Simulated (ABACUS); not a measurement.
# GdSe (Fm-3m) in ABACUS: notebook

One crystal, GdSe, is run at these levels: PBE; tasks: equation of state.

All numbers are computed with ABACUS 3.10.1; they aren't measurements. Logs are shortened: lines on timing, memory, paths and dates and some standing lists are left out, and cuts for length are marked.

## (1) The crystal as given

The structure is cubic, space group Fm-3m (No. 225). The conventional cell has a = 5.771 Å, b = 5.771 Å, c = 5.771 Å, α = 90.00°, β = 90.00°, γ = 90.00°. Gd (site symmetry m-3m) has 6 Se at 2.89 Å as nearest neighbours. Se (site symmetry m-3m) is surrounded by 6 Gd at 2.89 Å.

## (2) Equation of state, PBE, collinear spin, ferromagnetic start, 22.58 Å³/atom (volume scaled by 0.94)

The input, INPUT:

```
INPUT_PARAMETERS
suffix              GdSe
calculation         scf
basis_type          lcao
pseudo_dir          ./
orbital_dir         ./
symmetry            1
dft_functional      pbe
ecutwfc             100
pseudo_rcut         10
nspin               2
nbands              18
ks_solver           genelpa
smearing_method     fd
smearing_sigma      0.00367493
scf_thr             1e-07
scf_nmax            100
mixing_type         broyden
mixing_beta         0.4
cal_force           1
cal_stress          1
out_mul             1
```

The input, STRU:

```
ATOMIC_SPECIES
Gd 157.2500 Gd.upf
Se 78.9710 Se.upf

NUMERICAL_ORBITAL
Gd_confined-atom_8au_3s2p2d1f.orb
Se_confined-atom_7au_2s2p2d.orb

LATTICE_CONSTANT
1.8897261246

LATTICE_VECTORS
0.0000000000 2.8265957167 2.8265957167
2.8265957167 0.0000000000 2.8265957167
2.8265957167 2.8265957167 0.0000000000

ATOMIC_POSITIONS
Direct

Gd
0.0
1
0.0000000000 0.0000000000 0.0000000000 1 1 1 mag 0

Se
0.0
1
0.5000000000 0.5000000000 0.5000000000 1 1 1 mag 0
```

The input, KPT:

```
K_POINTS
0
Gamma
8 8 8 0 0 0
```

Potentials or basis: PseudoDojo NC SR 0.4.1 PBE standard, lanthanides 3+ (f in core), DZP LCAO (the cutoffs set its grid).

The run is started by

```console
$ OMP_NUM_THREADS=1 mpirun -np 4 abacus > log
```

running log:

```text
ABACUS v3.10.1

               Atomic-orbital Based Ab-initio Computation at UStc

 ------------------------------------------------------------------------------------

 READING GENERAL INFORMATION
                           global_out_dir = OUT.GdSe/
                           global_in_card = INPUT
                               pseudo_dir = ./
                              orbital_dir = ./
                                    DSIZE = 4
                                    GSIZE = 1

 READING UNITCELL INFORMATION
                                    ntype = 2
                  lattice constant (Bohr) = 1.88973
              lattice constant (Angstrom) = 1

 READING ATOM TYPE 1
                               atom label = Gd
                      L=0, number of zeta = 3
                      L=1, number of zeta = 2
                      L=2, number of zeta = 2
                      L=3, number of zeta = 1
             number of atom for this type = 1
               magnetization of element 1 = 0

 READING ATOM TYPE 2
                               atom label = Se
                      L=0, number of zeta = 2
                      L=1, number of zeta = 2
                      L=2, number of zeta = 2
             number of atom for this type = 1
               magnetization of element 2 = 0
          Autoset magnetism for this atom = 1
          Autoset magnetism for this atom = 1

                        TOTAL ATOM NUMBER = 2
DIRECT COORDINATES
    atom                   x                   y                   z     mag                  vx                  vy                  vz
taud_Gd1            0.0000000000        0.0000000000        0.0000000000  1.0000        0.0000000000        0.0000000000        0.0000000000
taud_Se1            0.5000000000        0.5000000000        0.5000000000  1.0000        0.0000000000        0.0000000000        0.0000000000

                          Volume (Bohr^3) = 304.802
                             Volume (A^3) = 45.1669

 Lattice vectors: (Cartesian coordinate: in unit of a_0)
                   +0             +2.8266             +2.8266
              +2.8266                  +0             +2.8266
              +2.8266             +2.8266                  +0
 Reciprocal vectors: (Cartesian coordinate: in unit of 2 pi/a_0)
            -0.176891           +0.176891           +0.176891
            +0.176891           -0.176891           +0.176891
            +0.176891           +0.176891           -0.176891
 The esolver type has been set to : ksdft_lcao

                PAO radial cut off (Bohr) = 10

 Read in pseudopotential file is Gd.upf
                     pseudopotential type = NC
          exchange-correlation functional = PBE
                 nonlocal core correction = 1
                        valence electrons = 11
                                     lmax = 3
                           number of zeta = 4
                     number of projectors = 7
                           L of projector = 0
                           L of projector = 0
                           L of projector = 1
                           L of projector = 1
                           L of projector = 2
                           L of projector = 2
                           L of projector = 3
                PAO radial cut off (Bohr) = 10

 Read in pseudopotential file is Se.upf
                     pseudopotential type = NC
          exchange-correlation functional = PBE
                 nonlocal core correction = 1
                        valence electrons = 16
                                     lmax = 2
                           number of zeta = 3
                     number of projectors = 6
                           L of projector = 0
                           L of projector = 0
                           L of projector = 1
                           L of projector = 1
                           L of projector = 2
                           L of projector = 2
     initial pseudo atomic orbital number = 19
 The readin total magnetization is 2

 SETUP THE ELECTRONS NUMBER
            electron number of element Gd = 11
      total electron number of element Gd = 11
            electron number of element Se = 16
      total electron number of element Se = 16
            AUTOSET number of electrons:  = 27
                           occupied bands = 14
                                   NLOCAL = 44
                                   NBANDS = 18
                                   NBANDS = 18
                                   NLOCAL = 44

[... 70 lines left out ...]
                                    nspin = 2
                   Input type of k points = Monkhorst-Pack(Gamma)
                                   nkstot = 512
                       right hand lattice = 1
(for reciprocal lattice: )
                             BRAVAIS TYPE = 2
                     BRAVAIS LATTICE NAME = 02. Cubic I (body-centered)
                                    ibrav = 2
                       right hand lattice = 1
(for k-lattice: )
                             BRAVAIS TYPE = 2
                     BRAVAIS LATTICE NAME = 02. Cubic I (body-centered)
                                    ibrav = 2
                       right hand lattice = 1
                        ROTATION MATRICES = 48
                               nkstot_ibz = 29
K-POINTS REDUCTION ACCORDING TO SYMMETRY
     IBZ    DIRECT_X    DIRECT_Y    DIRECT_Z  WEIGHT  ibz2bz
       1  0.00000000  0.00000000  0.00000000  0.0020       0
       2  0.12500000  0.12500000  0.12500000  0.0156       1
       3  0.25000000  0.25000000  0.25000000  0.0156       2
       4  0.37500000  0.37500000  0.37500000  0.0156       3
       5  0.50000000  0.50000000  0.50000000  0.0078       4
       6  0.12500000  0.12500000  0.00000000  0.0117       9
[... 21 lines left out ...]
      28 -0.12500000  0.50000000  0.37500000  0.0234     101
      29  0.50000000  0.25000000 -0.25000000  0.0117     166

                               nkstot now = 29
[... K-POINTS DIRECT COORDINATES: 29 rows ...]

           k-point number in this process = 29
       minimum distributed K point number = 29
[... stars of the k points ...]
                             nks(nspin=2) = 58
                          nkstot(nspin=2) = 58

[... K-POINTS CARTESIAN COORDINATES: 58 rows ...]

[... K-POINTS DIRECT COORDINATES: 58 rows ...]

 SETUP PLANE WAVES FOR WAVE FUNCTIONS
     energy cutoff for wavefunc (unit:Ry) = 100
              fft grid for wave functions = [ 50, 50, 50 ]
                    number of plane waves = 6423
                         number of sticks = 451

 PARALLEL PW FOR WAVE FUNCTIONS
     PROC   COLUMNS(POT)             PW
        1            113           1607
        2            113           1606
        3            113           1606
        4            112           1604
 --------------- sum -------------------
        4            451           6423

 SET NONLOCAL PSEUDOPOTENTIAL PROJECTORS
 SET NONLOCAL PSEUDOPOTENTIAL PROJECTORS
 max number of nonlocal projetors among all species is 7

 -------------------------------------------
 SELF-CONSISTENT
 -------------------------------------------

 SETUP SEARCHING RADIUS FOR PROGRAM TO SEARCH ADJACENT ATOMS
                  longest orb rcut (Bohr) = 8
   longest nonlocal projector rcut (Bohr) = 2.54
                     search radius (Bohr) = 21.1
              searching radius is (Bohr)) = 21.1
         searching radius unit is (Bohr)) = 1.89
                         PeriodicBoundary = 1
                        Radius(unit:lat0) = 11.2
                                   glayer = [ 5, 5, 5 ]
                             glayer_minus = [ 4, 4, 4 ]

Find the coordinate range of the input atom(unit:lat0).
                                  min_tau = [ -22.6, -22.6, -22.6 ]
                                  max_tau = [ 25.4, 25.4, 25.4 ]
                                BoxNumber = [ 9, 9, 9 ]

 SETUP EXTENDED REAL SPACE GRID FOR GRID INTEGRATION
                          real space grid = [ 50, 50, 50 ]
                 big cell numbers in grid = [ 10, 10, 10 ]
             meshcell numbers in big cell = [ 5, 5, 5 ]
                        extended fft grid = [ 13, 13, 13 ]
                dimension of extened grid = [ 37, 37, 37 ]
                            UnitCellTotal = 125
              Atom number in sub-FFT-grid = 2
    Local orbitals number in sub-FFT-grid = 44
                                ParaV.nnr = 30258
                                 init_chg = atomic

 LCAO ALGORITHM --------------- ION=   1  ELEC=   1--------------------------------
          total magnetism (Bohr mag/cell) = 0.238395
       absolute magnetism (Bohr mag/cell) = 0.238398
                        nelec for spin up = 13.6192
                      nelec for spin down = 13.3808
[... 196 lines left out ...]
 Density error is 5.33376184795e-08
----------------------------------------------------------
     Energy           Rydberg                 eV
----------------------------------------------------------
 E_KohnSham     -325.9238054584      -4434.4208680782
 E_KS(sigma->0) -325.9233846786      -4434.4151430752
 E_Harris       -325.9238043631      -4434.4208531760
 E_band         -28.4496493056       -387.0773366572
 E_one_elec     -137.8972412132      -1876.1882189805
 E_Hartree      79.0426615334        1075.4305819400
 E_xc           -69.3634107268       -943.7376185994
 E_Ewald        -197.7049734922      -2689.9141624324
 E_entropy(-TS) -0.0008415596        -0.0114500059
 E_descf        0.0000000000         0.0000000000
 E_exx          0.0000000000         0.0000000000
 E_Fermi        1.0572292833         14.3843423451
----------------------------------------------------------

 charge density convergence is achieved
 final etot is -4434.4208681 eV
 EFERMI = 14.384342345 eV

 STATE ENERGY(eV) AND OCCUPATIONS    NSPIN == 2
SPIN UP :
 1/29 kpoint (Cartesian) = 0.0000 0.0000 0.0000 (1262 pws)
       1       -34.5734     0.00195312
       2       -34.5734     0.00195312
       3       -34.5512     0.00195312
       4       -34.5512     0.00195312
       5       -34.5512     0.00195312
       6       -30.6302     0.00195312
[... 98 lines left out ...]
       5       -34.5511      0.0117188
       6       -30.6260      0.0117188
[... 10 lines left out ...]
      17        15.1938    1.09150e-09
      18        15.6891    5.44228e-14

[... levels at 52 further k points ...]

-------------------------------------------------
 Total Magnetism (uB)
-------------------------------------------------
                        Gd1         0.0000001224
                        Se1        -0.0000000834
-------------------------------------------------

 correction force for each atom along direction 1 is 9.65235e-15
 correction force for each atom along direction 2 is 1.70367e-14
 correction force for each atom along direction 3 is 1.11402e-14
------------------------------------------------------------------------------------------
 TOTAL-FORCE (eV/Angstrom)
------------------------------------------------------------------------------------------
                       Gd1         0.0000000000         0.0000000000         0.0000000000
                       Se1         0.0000000000         0.0000000000         0.0000000000
------------------------------------------------------------------------------------------

----------------------------------------------------------------
 TOTAL-STRESS (KBAR)
----------------------------------------------------------------
        94.6412299262         0.0000000000         0.0000000000
         0.0000000000        94.6412299262         0.0000000000
        -0.0000000000        -0.0000000000        94.6412299262
----------------------------------------------------------------
 TOTAL-PRESSURE: 94.641230 KBAR

 --------------------------------------------
 !FINAL_ETOT_IS -4434.4208680781875955 eV
 --------------------------------------------
```

Wall time 12 s (4 MPI ranks of AMD EPYC 9B45 (Zen 5), shared host); peak memory 0.52 GiB.

Results:

* Free energy: -4434.4209 eV
* Band gap on the k mesh: none (metal or under the smearing width)
* Net moment: 0.00 μB per cell
* Absolute moment: 0.00 μB per cell

Caveat: the atomic orbitals were generated for these runs and aren't a published set; Mulliken charges move with the basis; the local potential of these files has a noisy tail that shifts the pressure, which isn't listed; all typed moments are zero, and the program then starts from 1 μB on every atom; the noisy tail tilts energy against volume too; spin-orbit coupling is left out, which moves the levels of the heavy elements; the 4f electrons are frozen in the core as for a trivalent ion, so they carry no moment and show no levels; the basis of atomic orbitals isn't converged, which shifts pressures, moduli and gaps.

(Part 1 of 2 ends here.)
